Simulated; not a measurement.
# BaTiO3: stress in a strained cell, part 2 of 2

Aim: deform BaTiO3 (equal xx and yy strain of +1 %) and compute stress, forces and field gradients with LAPW, PAW and all-electron datasets made for the crystal.

DFT PBE; a database cell (COD). «Crystal datasets» are all-electron PAW datasets made for this crystal. The steps go on from the part before.

## (5) All-electron PAW on datasets made for the crystal

input.yaml

```yaml
crystal:
  lattice:
    - [4.023941, 0.0, 0.0]
    - [0.0, 2.8654205, 2.8458]
    - [0.0, -2.8654205, 2.8458]
  atoms:
    - { symbol: Ba, position: [0.0, 0.0, 0.0] }
    - { symbol: Ti, position: [0.5, 0.5079, 0.5079] }
    - { symbol: O, position: [0.0, 0.4921, 0.4921] }
    - { symbol: O, position: [0.5, 0.50251, 0.99371] }
    - { symbol: O, position: [0.5, 0.99371, 0.50251] }
kpoints:
  mp_grid: { grid: [8, 8, 8] }
scf:
  occupations: { method: fermi_dirac, width: 0.05 }
hamiltonian:
  xc: pbe
  pseudopotentials: { kind: all_electron, datasets: crystal }
output:
  forces: true
  stress: true
  eigenvalues: true
  efg: { contact_densities: true }
```

Started as:

```
dft run input.yaml --threads 2 --pin off --max-ram 6144MiB --backend cpu --events-out ev --progress --plain --runs-dir out
```

The program printed:

```text
hamiltonian.pseudopotentials.datasets: crystal makes datasets for this crystal and solves the spheres of its atoms anew in each pass: cutoff 560.0 eV, the density's 2240.0 eV; for an error of 0.50 meV an atom under PBE, 2.5 meV for the cell; an energy difference from a run of another recipe may be off by several times the error for the cell, under r2SCAN by more, where some 0.1 meV an atom stays at smaller errors; O in spheres of 0.900 Å, 6 of its electrons in bands; Ti in spheres of 1.058 Å, 12 of its electrons in bands; Ba in spheres of 1.376 Å, 10 of its electrons in bands
Ba: output.efg is read without spin–orbit coupling, which moves field gradients at and beside such atoms by some per cent and up to a factor of two; PAW files take it under magnetization.noncollinear and magnetization.spin_orbit
Engine: dft
Pseudopotentials: kind: all_electron
Pseudopotential: Ba, paw, valence charge 10, recommended cutoff 560 eV (normal), Koelling and Harmon's equation, gaussian nucleus
Pseudopotential: Ti, paw, valence charge 12, recommended cutoff 560 eV (normal), Koelling and Harmon's equation, gaussian nucleus
Pseudopotential: O, paw, valence charge 6, recommended cutoff 560 eV (normal), Koelling and Harmon's equation, gaussian nucleus
Functional definition: PBE
  parameter kappa = 0.804
  parameter beta = 0.06672455060314922
  exchange = pbe_x(kappa = kappa, mu = beta*pi^2/3)
  correlation = pbe_c(beta = beta)
Crystal: 5 atoms, lattice volume = 65.626 Å³
Basis set: ecut = 560 eV, 1939 PW (Γ), exchange–correlation on 64×64×64 points (8 copies of the dense FFT grid, shifted against one another)
Bands: 25, of which v1, the nominal top of the filled ones, is band 20 counted from 1 (19 counted from 0)
Symmetry: 4 space group operations
Space group: Amm2 (ITA 38), of the structure as read, at distance tolerance 4.0e-5 Å
k-points: 105 of 512 (time reversal used)
Non-local potential: Ba, projectors of the file, l = 0: 2, l = 1: 2, l = 2: 2, l = 3: 2
Non-local potential: Ti, projectors of the file, l = 0: 2, l = 1: 2, l = 2: 2
Non-local potential: O, projectors of the file, l = 0: 1, l = 1: 2
PAW form: soft (Blöchl's): semilocal exchange-correlation on the pseudo side does not see the compensation charge
PAW one-centre angular grid: Ba, 194 points (default); XC on its mesh's 1851 points in the sphere
PAW one-centre angular grid: Ti, 590 points (default); XC on its mesh's 1865 points in the sphere
PAW one-centre angular grid: O, 110 points (default); XC on its mesh's 1909 points in the sphere
Initial density: superposition of atomic densities (neutral atoms: chi_scale 0, normalization atom)
Initial wavefunctions: pseudopotential atomic-orbital guess
Functional: x = pbe(κ = 0.804, μ = 0.2195149727645171), c = pbe(β = 0.06672455060314922)
iter 1 solved again at ethr=6.87e-2 eV; its pass at ethr=1.00e-1 eV (dr2=2.75e1 eV) is discarded
SCF iter   1: F=—  HF=-250765.138430 eV  |F-HF|=—  |Δ(HF+E_count)|=         —  Δρ=1.99e-1  dr2=2.75e1  ethr=6.87e-2  ⟨swp⟩=2.3  Hψ=12966  notcnv=0
preconditioner: auto → Resta (q_TF=auto, 2.512 Å⁻¹)  ε∞=3.5  [insulator: Δε(μ)=6.109 eV  Ē_g=17.977 eV  σ=0.050 eV  W_gap=1.00  n_scr=18 (ndim 8)  ℏωp=28.3 eV  f_vac=0.000  D(μ)=0.00/eV (n_scr^D=0)  ε∞_Penn≈3.5]
SCF iter   2: F=—  HF=-250759.615884 eV  |F-HF|=—  |Δ(HF+E_count)|=    5.52e0  Δρ=1.08e-1  dr2=5.42e0  ethr=6.87e-2  ⟨swp⟩=4.0  Hψ=7010  notcnv=0  defer=13
SCF iter   3: F=—  HF=-250758.931739 eV  |F-HF|=—  |Δ(HF+E_count)|=   6.84e-1  Δρ=3.34e-2  dr2=8.40e-1  ethr=1.35e-2  ⟨swp⟩=3.2  Hψ=6183  notcnv=0  defer=16
SCF iter   4: F=—  HF=-250758.920783 eV  |F-HF|=—  |Δ(HF+E_count)|=   1.10e-2  Δρ=3.21e-2  dr2=7.76e-1  ethr=2.10e-3  ⟨swp⟩=4.4  Hψ=6841  notcnv=0  defer=6
SCF iter   5: F=—  HF=-250758.854282 eV  |F-HF|=—  |Δ(HF+E_count)|=   6.65e-2  Δρ=1.95e-2  dr2=3.07e-1  ethr=1.94e-3  ⟨swp⟩=2.0  Hψ=5258  notcnv=0  defer=6
iter 6 solved again at ethr=7.38e-6 eV; its pass at ethr=7.67e-4 eV (dr2=2.95e-3 eV) is discarded
SCF iter   6: F=—  HF=-250758.811266 eV  |F-HF|=—  |Δ(HF+E_count)|=   4.30e-2  Δρ=1.95e-3  dr2=2.68e-3  ethr=7.38e-6  ⟨swp⟩=4.1  Hψ=14475  notcnv=0  defer=11
eigensolver tolerance schedule: the retry pair's looser diagonalisation over-reported the residual by 0.10 of it (diagonalisation noise at 0.10 of the residual, at the tolerance the schedule requests for it); recorded, not acted on — ethr = c·dr2/N_el stays at c = 1.0e-1
SCF iter   7: F=—  HF=-250758.811137 eV  |F-HF|=—  |Δ(HF+E_count)|=   1.30e-4  Δρ=1.22e-3  dr2=7.79e-4  ethr=6.70e-6  ⟨swp⟩=3.2  Hψ=5657  notcnv=0  defer=18
SCF iter   8: F=—  HF=-250758.811035 eV  |F-HF|=—  |Δ(HF+E_count)|=   1.02e-4  Δρ=3.93e-4  dr2=7.44e-5  ethr=1.95e-6  ⟨swp⟩=3.1  Hψ=6524  notcnv=0  defer=3
SCF iter   9: F=—  HF=-250758.811001 eV  |F-HF|=—  |Δ(HF+E_count)|=   3.40e-5  Δρ=1.09e-4  dr2=7.39e-6  ethr=1.86e-7  ⟨swp⟩=3.0  Hψ=5199  notcnv=0  defer=2
SCF iter  10: F=—  HF=-250758.811007 eV  |F-HF|=—  |Δ(HF+E_count)|=   6.38e-6  Δρ=3.52e-5  dr2=9.16e-7  ethr=1.85e-8  ⟨swp⟩=3.3  Hψ=5922  notcnv=0  defer=1
SCF iter  11: F=—  HF=-250758.811008 eV  |F-HF|=—  |Δ(HF+E_count)|=   2.45e-7  Δρ=2.63e-5  dr2=6.22e-7  ethr=2.29e-9  ⟨swp⟩=3.5  Hψ=4992  notcnv=0  defer=1
SCF iter  12: F=-250758.811007 eV  HF=-250758.811007 eV  |F-HF|=1.75e-8  |Δ(HF+E_count)|=   8.58e-8  Δρ=4.89e-6  dr2=1.91e-8  ethr=1.56e-9  ⟨swp⟩=2.2  Hψ=4754  notcnv=0  defer=1
SCF 1 converged in 12 iterations: F = -250758.811007 eV  dr2 = 1.91e-8
  Residual-converged pass: ⟨swp⟩=5.0  Hψ=9201  notcnv=0  max |occ|·‖R‖ = 6.5e-6 eV (tolerance 6.7e-6 eV)  dr2=1.66e-8  dr2_onsite=4.44e-9  max |Δocc| = 1.0e-11
SCF converged after 12 iterations
Free energy (F): -250758.811007 eV
Harris-Foulkes:  -250758.811007 eV  (|F-HF|=1.75e-8)
Internal energy: -250758.811007 eV  (E = F + TS)
E sigma→0 (E₀):  -250758.811007 eV
Past the cutoff: the bands carry plane waves up to 1.75 times it, of which those up to 1.5 times it add -0.000094 eV an atom, each by itself; the spheres take 0.000080 eV an atom off the energy for waves past 1.75 times it
By the cutoff:   a pressure is off by up to 0.005 GPa (1.2 times the spheres' own share and the shells' term, over an atom's volume, and 0.004 GPa: a bound that held against runs at twice the plane waves)
Past the cutoffs: a stress includes 0.0009 GPa for waves and charges beyond them, in addition to the slope of what the spheres take
In the spheres:  the bands' charges fall short by 2.7e-6 e at most (sound up to 1e-3)
Fermi energy:    12.824263 eV
--- Per-component energies (eV) ---
  The terms above E_closure are by the made datasets' own strengths, without shells solved beside the bands.
--- Forces (eV/Å), atoms counted from 1 ---
  atom   1  Ba     0.00000000     0.00000000     0.08283928
  atom   2  Ti     0.00000000     0.00000000     0.24545447
  atom   3  O      0.00000000     0.00000000     0.10592939
  atom   4  O      0.00000000     0.05964673    -0.21709998
  atom   5  O      0.00000000    -0.05964673    -0.21709998
  max |Σ_I F_I| component: 2.32e-5 eV/Å
--- Stress (GPa, compression-positive) ---
       -1.267588       0.000000       0.000000
        0.000000      -2.160826      -0.000000
        0.000000      -0.000000      -0.534977
  P = ⅓ Tr σ = -1.3211 GPa (-13.211 kbar)
--- PAW observables at the nuclei: V_zz in 10²¹ V/m², potentials from the cell's mean, atoms counted from 1 ---
  atom   1  Ba V_zz =    -0.539740   η = 0.4835   by run symmetry: allowed
            electrostatic potential = -9627.351136 V   contact ρ = 2065096.831613 e/Å³
  atom   2  Ti V_zz =    +0.259200   η = 0.2830   by run symmetry: allowed
            electrostatic potential = -2529.375692 V   contact ρ = 56838.137764 e/Å³
  atom   3  O  V_zz =    +2.732488   η = 0.0157   by run symmetry: allowed
            electrostatic potential = -627.711916 V   contact ρ = 2157.996008 e/Å³
  atom   4  O  V_zz =    +2.577309   η = 0.0051   by run symmetry: allowed
            electrostatic potential = -627.701527 V   contact ρ = 2158.038718 e/Å³
  atom   5  O  V_zz =    +2.577309   η = 0.0051   by run symmetry: allowed
            electrostatic potential = -627.701527 V   contact ρ = 2158.038718 e/Å³
--- Band table (eV; the first three rows and the last of 105) ---
  k-point 0: bands = ["-44.7245", "-20.9448", "-20.9384", "-20.9348", "-12.8178", "-4.9032", "-4.2359", "-4.2292", "1.9854", "2.0032", "2.0050", "9.5908", "9.6167", "9.6378", "10.7772", "10.7859", "10.7991", "11.6647", "11.7050", "11.7283", "13.7088", "13.7273"]
  k-point 1: bands = ["-44.7244", "-20.9496", "-20.9401", "-20.9346", "-12.8026", "-4.9077", "-4.2335", "-4.2181", "2.0151", "2.0252", "2.0534", "9.3662", "9.5793", "9.5794", "10.5802", "10.6251", "10.7151", "11.3433", "11.5684", "11.6237", "13.7531", "14.0069"]
  k-point 2: bands = ["-44.7241", "-20.9651", "-20.9403", "-20.9340", "-12.7654", "-4.9597", "-4.2178", "-4.1524", "2.0707", "2.0796", "2.1858", "8.7863", "9.4555", "9.4577", "10.2650", "10.3357", "10.4716", "10.6937", "11.3809", "11.4244", "13.7947", "14.5962"]
  k-point 104: bands = ["-44.7219", "-20.9853", "-20.9798", "-20.9777", "-12.5804", "-4.0378", "-4.0214", "-4.0172", "1.3218", "1.3367", "1.3418", "7.5020", "8.1720", "8.1788", "9.5106", "9.5432", "9.5604", "11.8656", "11.8762", "11.8947", "15.9555", "15.9777"]
```

Wall time 77 s (2 threads of Arm Neoverse V1, shared host); peak memory 1.9 GiB.

Result: pressure -1.32 GPa; gap on the k mesh 1.81 eV; largest force 0.245 eV/Å; Vzz Ba1 -0.54 (η = 0.48), Ti2 0.26 (η = 0.28), O3 2.73 (η = 0.02), O4 2.58 (η = 0.01) (10²¹ V/m²).

## (6) Side by side

Stress (GPa, compression positive):

```csv
method,xx,yy,zz,yz,xz,xy
LAPW,-1.27,-2.16,-0.54,0.00,0.00,0.00
PAW,-1.29,-2.18,-0.55,0.00,0.00,0.00
crystal datasets,-1.27,-2.16,-0.53,0.00,0.00,0.00
```

Forces (eV/Å):

| atom | LAPW x | LAPW y | LAPW z | PAW x | PAW y | PAW z | crystal datasets x | crystal datasets y | crystal datasets z |
| --- | --- | --- | --- | --- | --- | --- | --- | --- | --- |
| Ba1 | 0.000 | 0.000 | 0.083 | 0.000 | 0.000 | 0.083 | 0.000 | 0.000 | 0.083 |
| Ti2 | 0.000 | 0.000 | 0.246 | 0.000 | 0.000 | 0.246 | 0.000 | 0.000 | 0.245 |
| O3 | 0.000 | 0.000 | 0.106 | 0.000 | 0.000 | 0.106 | 0.000 | 0.000 | 0.106 |
| O4 | 0.000 | 0.060 | -0.217 | 0.000 | 0.060 | -0.217 | 0.000 | 0.060 | -0.217 |
| O5 | 0.000 | -0.060 | -0.217 | 0.000 | -0.060 | -0.217 | 0.000 | -0.060 | -0.217 |

```
          method  pressure (GPa)  gap on the k mesh (eV)  largest force (eV/Å)  Vzz Ba1 (10²¹ V/m²)  Vzz Ti2 (10²¹ V/m²)  Vzz O3 (10²¹ V/m²)  SCF cycles, all passes
            LAPW           -1.32                    1.81                 0.246                    –                    –                   –                      14
             PAW           -1.34                    1.82                 0.246                -0.54                 0.27                2.83                       6
crystal datasets           -1.32                    1.81                 0.245                -0.54                 0.26                2.73                      12
```

## (7) Results

What follows sums up all 2 parts.

| quantity | value |
| --- | --- |
| pressure | LAPW -1.32, PAW -1.34, crystal datasets -1.32 GPa |
| largest shear or deviatoric stress (LAPW) | 0.84 GPa |

In words: The largest part of the stress beyond the pressure is 0.84 GPa in size, in the yy component; the atoms are carried along and not relaxed. No run of the undeformed cell stands beside it, so the pressure holds what the given cell had before the change. PAW: stress within 0.02 GPa of LAPW, forces within 1 meV/Å. Crystal datasets: stress within 0.01 GPa of LAPW, forces within 1 meV/Å. Spin-orbit coupling is left out, though the cell holds Ba; in elements this heavy it can shift bands and gaps by tenths of an eV.
